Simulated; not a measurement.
**ZrGe+ (sextet): PBE, r2SCAN, PBE0, B3LYP, wB97M-V, B2PLYP, RPA-PBE over vertical gaps between states, def2-TZVPP**

Aim: run ZrGe+ (sextet) with these functionals over vertical gaps between states, and hold them against the top wave-function level at the same points.

The runs use an electronic-structure code, Gaussian basis; def2-TZVPP, all electrons in the functionals, frozen cores in the correlation of double hybrids and RPA.

The runs, in order: PBE, r2SCAN, PBE0, B3LYP, wB97M-V, B2PLYP, RPA-PBE, at charge 1, sextet; charge 1, quartet; charge 1, octet.

10 further runs of the same task are left out: 7 for a known fault of the program, 3 set aside as unsound or not needed.

## 1. The system

The geometry is a PBE0/def2-TZVP stationary point (not a proven minimum). No spin-orbit coupling is included. Elements past krypton take def2 core potentials. The filled d shell of Ge may be among the frozen orbitals whatever the setting's name suggests; the logs give the count.

2 atoms, charge 1, spin multiplicity 6.

Atoms are counted from 1 here; the program's logs count them from 0.

Bond lengths: Zr1–Ge2 2.577 Å.

No dispersion term is added; wB97M-V holds VV10 nonlocal correlation. B3LYP takes the VWN-RPA correlation.

The geometry shown and the zero of energy belong to the point charge 1, sextet. The yardstick, UCCSD(T), and other wave-function levels (R restricted, U unrestricted, valence and pair active spaces) come from earlier runs.

## 2. PBE, charge 1, sextet

The input, in.yaml:

```yaml
crystal:
  periodic: [false, false, false]
  atoms:
    - {symbol: Zr, position_ang: [0.000000, 0.000000, 0.000000]}
    - {symbol: Ge, position_ang: [0.000000, 0.000000, 2.577000]}
basis:
  gaussian: {orbitals: def2-TZVPP}
total_charge: 1
magnetization: {spin_polarized: true, initial_magnetization: 5}
hamiltonian: {xc: {name: PBE}}
output: {orbitals: {seedname: orbitals}}
```

On the command line:

```
> dft run in.yaml --threads 2 --pin off --events-out ev --progress --plain --max-ram 24576MiB --backend cuda --devices 0, --max-vram 18GiB
```

The program printed:

```text
Functional definition: PBE
  name "PBE"
  cite "Perdew, Burke & Ernzerhof, Phys. Rev. Lett. 77, 3865 (1996) doi:10.1103/PhysRevLett.77.3865"
  parent pbe
  parameter kappa = 0.804
  parameter beta = 0.06672455060314922
  exchange = pbe_x(kappa = kappa, mu = beta*pi^2/3)
  correlation = pbe_c(beta = beta)
670 factors; their error is unknown
mean field evaluation 1: about -57773.8830 eV, gradient 3.0e1 eV
mean field evaluation 2: about -57752.3036 eV, gradient 5.3e1 eV
mean field evaluation 4: about -57778.6412 eV, gradient 1.3e1 eV
mean field evaluation 8: about -57779.9048 eV, gradient 2.6e-2 eV
mean field evaluation 16: about -57779.8924 eV, gradient 3.6e-5 eV
mean field evaluation 32: about -57779.0824 eV, gradient 5.3e0 eV
mean field evaluation 64: about -57779.2254 eV, gradient 2.2e-2 eV
mean field evaluation 96: about -57778.8366 eV, gradient 1.1e-3 eV
mean field evaluation 128: about -57778.9047 eV, gradient 9.0e-1 eV
mean field evaluation 160: about -57778.7739 eV, gradient 4.6e-1 eV
mean field -57779.89244775 eV, -2123.3718828369 hartree, gradient 3.2e-5 eV, S^2 8.751392; 8 other end points of the search recorded, 0 dependent functions left out
reference -57779.89248897 eV, -2123.3718843519 hartree; 24, 19 occupied and 80, 85 virtual orbitals, 670 factors
Total energy: -57779.89248897 eV, -2123.3718843519 hartree
```

Wall time 16 s (1 × H100 (card shared with other runs) with 2 threads of AMD EPYC 7R13, shared host); peak host memory 0.79 GiB.

From the report: ⟨S²⟩ of the determinant 8.751 (pure sextet: 8.75).

## 3. PBE, charge 1, quartet

Edit in.yaml of step 2 so:

```diff
@@ -8,3 +8,3 @@
 total_charge: 1
-magnetization: {spin_polarized: true, initial_magnetization: 5}
+magnetization: {spin_polarized: true, initial_magnetization: 3}
 hamiltonian: {xc: {name: PBE}}
```

Same command.

The program printed (excerpt; [...] marks lines left out):

```text
Functional definition: PBE
  name "PBE"
  cite "Perdew, Burke & Ernzerhof, Phys. Rev. Lett. 77, 3865 (1996) doi:10.1103/PhysRevLett.77.3865"
  parent pbe
[...]
670 factors; their error is unknown
[...]
mean field -57779.98420654 eV, -2123.3752549103 hartree, gradient 3.4e-6 eV, S^2 3.823210; 14 other end points of the search recorded, 0 dependent functions left out
reference -57779.98424044 eV, -2123.3752561563 hartree; 23, 20 occupied and 81, 84 virtual orbitals, 670 factors
Total energy: -57779.98424044 eV, -2123.3752561563 hartree
```

Run time: 42 s. Hardware: 1 × H100 (card shared with other runs) with 2 threads of AMD EPYC 7R13, shared host; peak host memory 0.79 GiB.

From the report: ⟨S²⟩ of the determinant 3.823 (pure quartet: 3.75).

From charge 1, sextet: -8.9 kJ/mol.

## 4. PBE, charge 1, octet

Edit in.yaml of step 3 so:

```diff
@@ -8,3 +8,3 @@
 total_charge: 1
-magnetization: {spin_polarized: true, initial_magnetization: 3}
+magnetization: {spin_polarized: true, initial_magnetization: 7}
 hamiltonian: {xc: {name: PBE}}
```

Launched as before.

The program printed (excerpt; [...] marks lines left out):

```text
Functional definition: PBE
  name "PBE"
  cite "Perdew, Burke & Ernzerhof, Phys. Rev. Lett. 77, 3865 (1996) doi:10.1103/PhysRevLett.77.3865"
  parent pbe
[...]
670 factors; their error is unknown
[...]
mean field -57772.11117955 eV, -2123.0859265052 hartree, gradient 6.6e-6 eV, S^2 15.751871; 17 other end points of the search recorded, 0 dependent functions left out
reference -57772.11122208 eV, -2123.0859280679 hartree; 25, 18 occupied and 79, 86 virtual orbitals, 670 factors
Total energy: -57772.11122208 eV, -2123.0859280679 hartree
```

It took 13 s on 1 × H100 (card shared with other runs) with 2 threads of AMD EPYC 7R13, shared host; peak host memory 0.8 GiB.

From the report: ⟨S²⟩ of the determinant 15.752 (pure octet: 15.75).

From charge 1, sextet: +750.8 kJ/mol.

## 5. r2SCAN, charge 1, sextet

The input, in.yaml:

```yaml
crystal:
  periodic: [false, false, false]
  atoms:
    - {symbol: Zr, position_ang: [0.000000, 0.000000, 0.000000]}
    - {symbol: Ge, position_ang: [0.000000, 0.000000, 2.577000]}
basis:
  gaussian: {orbitals: def2-TZVPP}
total_charge: 1
magnetization: {spin_polarized: true, initial_magnetization: 5}
hamiltonian: {xc: {name: r2SCAN}}
output: {forces: true}
```

Same command.

The program printed (excerpt; [...] marks lines left out):

```text
Functional definition: r2SCAN
  name "r2SCAN"
  cite "Furness, Kaplan, Ning, Perdew & Sun, J. Phys. Chem. Lett. 11, 8208 (2020) doi:10.1021/acs.jpclett.0c02405"
  cite "Furness, Kaplan, Ning, Perdew & Sun, J. Phys. Chem. Lett. 11, 9248 (2020) doi:10.1021/acs.jpclett.0c03077"
  parent r2scan
[...]
670 factors; their error is unknown
[...]
mean field -57788.52003462 eV, -2123.6889408065 hartree, gradient 5.4e-6 eV, S^2 8.753820; 11 other end points of the search recorded, 0 dependent functions left out
[...]
reference -57788.52004989 eV, -2123.6889413675 hartree; 24, 19 occupied and 80, 85 virtual orbitals, 670 factors
Total energy: -57788.52004989 eV, -2123.6889413675 hartree
Atom 0 at     0.000000     0.000000     0.000000 Å, force    -0.000000    -0.000000    -0.152298 eV/Å
Atom 1 at     0.000000     0.000000     2.577000 Å, force     0.000000     0.000000     0.152298 eV/Å
Dipole moment:    -0.000000     0.000000    -0.717627 e Å
```

It took 14 s on 1 × H100 (card shared with other runs) with 2 threads of AMD EPYC 7R13, shared host; peak host memory 0.84 GiB.

From the report: ⟨S²⟩ of the determinant 8.754 (pure sextet: 8.75).

## 6. r2SCAN, charge 1, quartet

Edit in.yaml of step 5 so:

```diff
@@ -8,4 +8,3 @@
 total_charge: 1
-magnetization: {spin_polarized: true, initial_magnetization: 5}
+magnetization: {spin_polarized: true, initial_magnetization: 3}
 hamiltonian: {xc: {name: r2SCAN}}
-output: {forces: true}
```

The command is unchanged.

The program printed (excerpt; [...] marks lines left out):

```text
Functional definition: r2SCAN
  name "r2SCAN"
  cite "Furness, Kaplan, Ning, Perdew & Sun, J. Phys. Chem. Lett. 11, 8208 (2020) doi:10.1021/acs.jpclett.0c02405"
  cite "Furness, Kaplan, Ning, Perdew & Sun, J. Phys. Chem. Lett. 11, 9248 (2020) doi:10.1021/acs.jpclett.0c03077"
  parent r2scan
[...]
670 factors; their error is unknown
[...]
mean field -57788.39865509 eV, -2123.6844801911 hartree, gradient 1.6e-6 eV, S^2 3.972129; 4 other end points of the search recorded, 0 dependent functions left out
reference -57788.39866835 eV, -2123.6844806783 hartree; 23, 20 occupied and 81, 84 virtual orbitals, 670 factors
Total energy: -57788.39866835 eV, -2123.6844806783 hartree
```

Run time: 33 s. Hardware: 1 × H100 (card shared with other runs) with 2 threads of AMD EPYC 7R13, shared host; peak host memory 0.83 GiB.

From the report: ⟨S²⟩ of the determinant 3.972 (pure quartet: 3.75).

From charge 1, sextet: +11.7 kJ/mol.

## 7. r2SCAN, charge 1, octet

Edit in.yaml of step 6 so:

```diff
@@ -8,3 +8,4 @@
 total_charge: 1
-magnetization: {spin_polarized: true, initial_magnetization: 3}
+magnetization: {spin_polarized: true, initial_magnetization: 7}
 hamiltonian: {xc: {name: r2SCAN}}
+output: {forces: true}
```

The command is unchanged.

The program printed (excerpt; [...] marks lines left out):

```text
Functional definition: r2SCAN
  name "r2SCAN"
  cite "Furness, Kaplan, Ning, Perdew & Sun, J. Phys. Chem. Lett. 11, 8208 (2020) doi:10.1021/acs.jpclett.0c02405"
  cite "Furness, Kaplan, Ning, Perdew & Sun, J. Phys. Chem. Lett. 11, 9248 (2020) doi:10.1021/acs.jpclett.0c03077"
  parent r2scan
[...]
670 factors; their error is unknown
[...]
mean field -57781.50890591 eV, -2123.4312865789 hartree, gradient 4.4e-6 eV, S^2 15.754052; 16 other end points of the search recorded, 0 dependent functions left out
[...]
reference -57781.50892233 eV, -2123.4312871823 hartree; 25, 18 occupied and 79, 86 virtual orbitals, 670 factors
Total energy: -57781.50892233 eV, -2123.4312871823 hartree
Atom 0 at     0.000000     0.000000     0.000000 Å, force     0.000000    -0.000000    -2.170258 eV/Å
Atom 1 at     0.000000     0.000000     2.577000 Å, force    -0.000000     0.000000     2.170258 eV/Å
Dipole moment:     0.000185     0.000126    -0.238102 e Å
```

Run time: 19 s. Hardware: 1 × H100 (card shared with other runs) with 2 threads of AMD EPYC 7R13, shared host; peak host memory 0.84 GiB.

From the report: ⟨S²⟩ of the determinant 15.754 (pure octet: 15.75).

From charge 1, sextet: +676.5 kJ/mol.

## 8. PBE0, charge 1, sextet

Edit in.yaml of step 7 so:

```diff
@@ -8,4 +8,4 @@
 total_charge: 1
-magnetization: {spin_polarized: true, initial_magnetization: 7}
-hamiltonian: {xc: {name: r2SCAN}}
-output: {forces: true}
+magnetization: {spin_polarized: true, initial_magnetization: 5}
+hamiltonian: {xc: {name: PBE0}}
+output: {forces: true, orbitals: {seedname: orbitals}}
```

Launched as before.

The program printed (excerpt; [...] marks lines left out):

```text
Functional definition: PBE0
  name "PBE0"
  cite "Adamo & Barone, J. Chem. Phys. 110, 6158 (1999) doi:10.1063/1.478522"
  cite "Perdew, Burke & Ernzerhof, Phys. Rev. Lett. 77, 3865 (1996) doi:10.1103/PhysRevLett.77.3865"
  parent pbe
[...]
791 factors; their error is unknown
[...]
mean field -57780.69815055 eV, -2123.4014918687 hartree, gradient 1.1e-5 eV, S^2 8.752538; 3 other end points of the search recorded, 0 dependent functions left out
[...]
reference -57780.69818093 eV, -2123.4014929852 hartree; 24, 19 occupied and 80, 85 virtual orbitals, 791 factors
Total energy: -57780.69818093 eV, -2123.4014929852 hartree
Atom 0 at     0.000000     0.000000     0.000000 Å, force    -0.000000     0.000000    -0.014275 eV/Å
Atom 1 at     0.000000     0.000000     2.577000 Å, force    -0.000000    -0.000000     0.014275 eV/Å
Dipole moment:    -0.000000     0.000000    -0.739335 e Å
```

Run time: 11 s. Hardware: 1 × H100 (card shared with other runs) with 2 threads of AMD EPYC 7R13, shared host; peak host memory 0.79 GiB.

From the report: ⟨S²⟩ of the determinant 8.753 (pure sextet: 8.75).

## 9. PBE0, charge 1, quartet

Edit in.yaml of step 8 so:

```diff
@@ -8,4 +8,4 @@
 total_charge: 1
-magnetization: {spin_polarized: true, initial_magnetization: 5}
+magnetization: {spin_polarized: true, initial_magnetization: 3}
 hamiltonian: {xc: {name: PBE0}}
-output: {forces: true, orbitals: {seedname: orbitals}}
+output: {orbitals: {seedname: orbitals}}
```

The command is unchanged.

The program printed:

```text
Functional definition: PBE0
  name "PBE0"
  cite "Adamo & Barone, J. Chem. Phys. 110, 6158 (1999) doi:10.1063/1.478522"
  cite "Perdew, Burke & Ernzerhof, Phys. Rev. Lett. 77, 3865 (1996) doi:10.1103/PhysRevLett.77.3865"
  parent pbe
  parameter a = 0.25
  parameter kappa = 0.804
  parameter beta = 0.06672455060314922
  exchange = (1 - a)*pbe_x(kappa = kappa, mu = beta*pi^2/3) + a*exact_x
  correlation = pbe_c(beta = beta)
791 factors; their error is unknown
mean field evaluation 1: about -57777.5878 eV, gradient 1.9e1 eV
mean field evaluation 2: about -57771.4708 eV, gradient 3.4e1 eV
mean field evaluation 4: about -57779.9045 eV, gradient 4.4e0 eV
mean field evaluation 8: about -57780.0607 eV, gradient 1.2e-1 eV
mean field evaluation 16: about -57780.3580 eV, gradient 2.1e-3 eV
mean field evaluation 32: about -57780.6324 eV, gradient 1.3e0 eV
mean field -57780.64583529 eV, -2123.3995693185 hartree, gradient 1.0e-5 eV, S^2 3.800908; 2 other end points of the search recorded, 0 dependent functions left out
reference -57780.64586081 eV, -2123.3995702563 hartree; 23, 20 occupied and 81, 84 virtual orbitals, 791 factors
Total energy: -57780.64586081 eV, -2123.3995702563 hartree
```

It took 20 s on 1 × H100 (card shared with other runs) with 2 threads of AMD EPYC 7R13, shared host; peak host memory 0.8 GiB.

From the report: ⟨S²⟩ of the determinant 3.801 (pure quartet: 3.75).

From charge 1, sextet: +5.0 kJ/mol.

## 10. PBE0, charge 1, octet

Edit in.yaml of step 9 so:

```diff
@@ -8,4 +8,4 @@
 total_charge: 1
-magnetization: {spin_polarized: true, initial_magnetization: 3}
+magnetization: {spin_polarized: true, initial_magnetization: 7}
 hamiltonian: {xc: {name: PBE0}}
-output: {orbitals: {seedname: orbitals}}
+output: {forces: true, orbitals: {seedname: orbitals}}
```

The command is unchanged.

The program printed (excerpt; [...] marks lines left out):

```text
Functional definition: PBE0
  name "PBE0"
  cite "Adamo & Barone, J. Chem. Phys. 110, 6158 (1999) doi:10.1063/1.478522"
  cite "Perdew, Burke & Ernzerhof, Phys. Rev. Lett. 77, 3865 (1996) doi:10.1103/PhysRevLett.77.3865"
  parent pbe
[...]
791 factors; their error is unknown
[...]
mean field -57773.45467857 eV, -2123.1352991832 hartree, gradient 4.6e-6 eV, S^2 15.752566; 7 other end points of the search recorded, 0 dependent functions left out
[...]
reference -57773.45471044 eV, -2123.1353003545 hartree; 25, 18 occupied and 79, 86 virtual orbitals, 791 factors
Total energy: -57773.45471044 eV, -2123.1353003545 hartree
Atom 0 at     0.000000     0.000000     0.000000 Å, force     0.000000    -0.000000    -2.182339 eV/Å
Atom 1 at     0.000000     0.000000     2.577000 Å, force    -0.000000     0.000000     2.182339 eV/Å
Dipole moment:     0.000000     0.000002    -0.270535 e Å
```

Run time: 11 s. Hardware: 1 × H100 (card shared with other runs) with 2 threads of AMD EPYC 7R13, shared host; peak host memory 0.8 GiB.

From the report: ⟨S²⟩ of the determinant 15.753 (pure octet: 15.75).

From charge 1, sextet: +698.9 kJ/mol.

## 11. B3LYP, charge 1, sextet

The input, in.yaml:

```yaml
crystal:
  periodic: [false, false, false]
  atoms:
    - {symbol: Zr, position_ang: [0.000000, 0.000000, 0.000000]}
    - {symbol: Ge, position_ang: [0.000000, 0.000000, 2.577000]}
basis:
  gaussian: {orbitals: def2-TZVPP}
total_charge: 1
magnetization: {spin_polarized: true, initial_magnetization: 5}
hamiltonian: {xc: {name: B3LYP}}
```

Same command.

The program printed (excerpt; [...] marks lines left out):

```text
Functional definition: B3LYP
  name "B3LYP"
  cite "Stephens, Devlin, Chabalowski & Frisch, J. Phys. Chem. 98, 11623 (1994) doi:10.1021/j100096a001"
  cite "Becke, Phys. Rev. A 38, 3098 (1988) doi:10.1103/PhysRevA.38.3098"
  cite "Lee, Yang & Parr, Phys. Rev. B 37, 785 (1988) doi:10.1103/PhysRevB.37.785"
  cite "Vosko, Wilk & Nusair, Can. J. Phys. 58, 1200 (1980) doi:10.1139/p80-159"
[...]
735 factors; their error is unknown
[...]
mean field -57789.58922266 eV, -2123.7282327422 hartree, gradient 2.7e-5 eV, S^2 8.751490; 4 other end points of the search recorded, 0 dependent functions left out
reference -57789.58941386 eV, -2123.7282397686 hartree; 24, 19 occupied and 80, 85 virtual orbitals, 735 factors
Total energy: -57789.58941386 eV, -2123.7282397686 hartree
```

It took 11 s on 1 × H100 (card shared with other runs) with 2 threads of AMD EPYC 7R13, shared host; peak host memory 0.79 GiB.

From the report: ⟨S²⟩ of the determinant 8.751 (pure sextet: 8.75).

## 12. B3LYP, charge 1, quartet

Edit in.yaml of step 11 so:

```diff
@@ -8,3 +8,3 @@
 total_charge: 1
-magnetization: {spin_polarized: true, initial_magnetization: 5}
+magnetization: {spin_polarized: true, initial_magnetization: 3}
 hamiltonian: {xc: {name: B3LYP}}
```

The command is unchanged.

The program printed (excerpt; [...] marks lines left out):

```text
Functional definition: B3LYP
  name "B3LYP"
  cite "Stephens, Devlin, Chabalowski & Frisch, J. Phys. Chem. 98, 11623 (1994) doi:10.1021/j100096a001"
  cite "Becke, Phys. Rev. A 38, 3098 (1988) doi:10.1103/PhysRevA.38.3098"
  cite "Lee, Yang & Parr, Phys. Rev. B 37, 785 (1988) doi:10.1103/PhysRevB.37.785"
  cite "Vosko, Wilk & Nusair, Can. J. Phys. 58, 1200 (1980) doi:10.1139/p80-159"
[...]
735 factors; their error is unknown
[...]
mean field -57789.75091096 eV, -2123.7341746777 hartree, gradient 1.1e-5 eV, S^2 3.765786; 6 other end points of the search recorded, 0 dependent functions left out
reference -57789.75109936 eV, -2123.7341816015 hartree; 23, 20 occupied and 81, 84 virtual orbitals, 735 factors
Total energy: -57789.75109936 eV, -2123.7341816015 hartree
```

Wall time 27 s (1 × H100 (card shared with other runs) with 2 threads of AMD EPYC 7R13, shared host); peak host memory 0.79 GiB.

From the report: ⟨S²⟩ of the determinant 3.766 (pure quartet: 3.75).

From charge 1, sextet: -15.6 kJ/mol.

## 13. B3LYP, charge 1, octet

Edit in.yaml of step 12 so:

```diff
@@ -8,3 +8,3 @@
 total_charge: 1
-magnetization: {spin_polarized: true, initial_magnetization: 3}
+magnetization: {spin_polarized: true, initial_magnetization: 7}
 hamiltonian: {xc: {name: B3LYP}}
```

The command is unchanged.

The program printed (excerpt; [...] marks lines left out):

```text
Functional definition: B3LYP
  name "B3LYP"
  cite "Stephens, Devlin, Chabalowski & Frisch, J. Phys. Chem. 98, 11623 (1994) doi:10.1021/j100096a001"
  cite "Becke, Phys. Rev. A 38, 3098 (1988) doi:10.1103/PhysRevA.38.3098"
  cite "Lee, Yang & Parr, Phys. Rev. B 37, 785 (1988) doi:10.1103/PhysRevB.37.785"
  cite "Vosko, Wilk & Nusair, Can. J. Phys. 58, 1200 (1980) doi:10.1139/p80-159"
[...]
735 factors; their error is unknown
[...]
mean field -57781.77846382 eV, -2123.4411926491 hartree, gradient 6.8e-6 eV, S^2 15.751646; 6 other end points of the search recorded, 0 dependent functions left out
reference -57781.77866512 eV, -2123.4412000470 hartree; 25, 18 occupied and 79, 86 virtual orbitals, 735 factors
Total energy: -57781.77866512 eV, -2123.4412000470 hartree
```

Run time: 12 s. Hardware: 1 × H100 (card shared with other runs) with 2 threads of AMD EPYC 7R13, shared host; peak host memory 0.8 GiB.

From the report: ⟨S²⟩ of the determinant 15.752 (pure octet: 15.75).

From charge 1, sextet: +753.6 kJ/mol.

## 14. wB97M-V, charge 1, sextet

Edit in.yaml of step 13 so:

```diff
@@ -8,3 +8,4 @@
 total_charge: 1
-magnetization: {spin_polarized: true, initial_magnetization: 7}
-hamiltonian: {xc: {name: B3LYP}}
+magnetization: {spin_polarized: true, initial_magnetization: 5}
+hamiltonian: {xc: {name: wB97M-V}}
+output: {forces: true, orbitals: {seedname: orbitals}}
```

Same command.

The program printed (excerpt; [...] marks lines left out):

```text
Functional definition: wB97M-V
  name "wB97M-V"
  cite "Mardirossian & Head-Gordon, J. Chem. Phys. 144, 214110 (2016) doi:10.1063/1.4952647"
  cite "Becke, J. Chem. Phys. 107, 8554 (1997) doi:10.1063/1.475007"
  cite "Vydrov & Van Voorhis, J. Chem. Phys. 133, 244103 (2010) doi:10.1063/1.3521275"
  # Of w^i u^j: cxij and so on, Table III.
[...]
  gx(w, u) = 1 - cx + cx01*u + cx10*w
  gss(w, u) = css00 + css04*u^4 + css10*w + css20*w^2 + css43*w^4*u^3
  gos(w, u) = cos00 + cos10*w + (cos20 + cos21*u)*w^2 + (cos60 + cos61*u)*w^6
[...]
      + integral(e_c_pw_mod_opposite_spin*gos(b97_w_opposite, b97_u_opposite)) + vv10(b, c)
716 factors; their error is unknown
149 factors; integrals over basis functions are off by at most 1.2e-4 eV
[...]
mean field -57782.46390107 eV, -2123.4663820037 hartree, gradient 7.2e-6 eV, S^2 8.752775; 5 other end points of the search recorded, 0 dependent functions left out
[...]
reference -57782.46393954 eV, -2123.4663834172 hartree; 24, 19 occupied and 80, 85 virtual orbitals, 716 factors
Total energy: -57782.46393954 eV, -2123.4663834172 hartree
Atom 0 at     0.000000     0.000000     0.000000 Å, force    -0.000000    -0.000000     0.167867 eV/Å
Atom 1 at     0.000000     0.000000     2.577000 Å, force     0.000000     0.000000    -0.167867 eV/Å
Dipole moment:    -0.000000     0.000000    -0.864548 e Å
```

Wall time 15 s (1 × H100 (card shared with other runs) with 2 threads of AMD EPYC 7R13, shared host); peak host memory 0.95 GiB.

From the report: ⟨S²⟩ of the determinant 8.753 (pure sextet: 8.75).

[end of part 1 of 2]
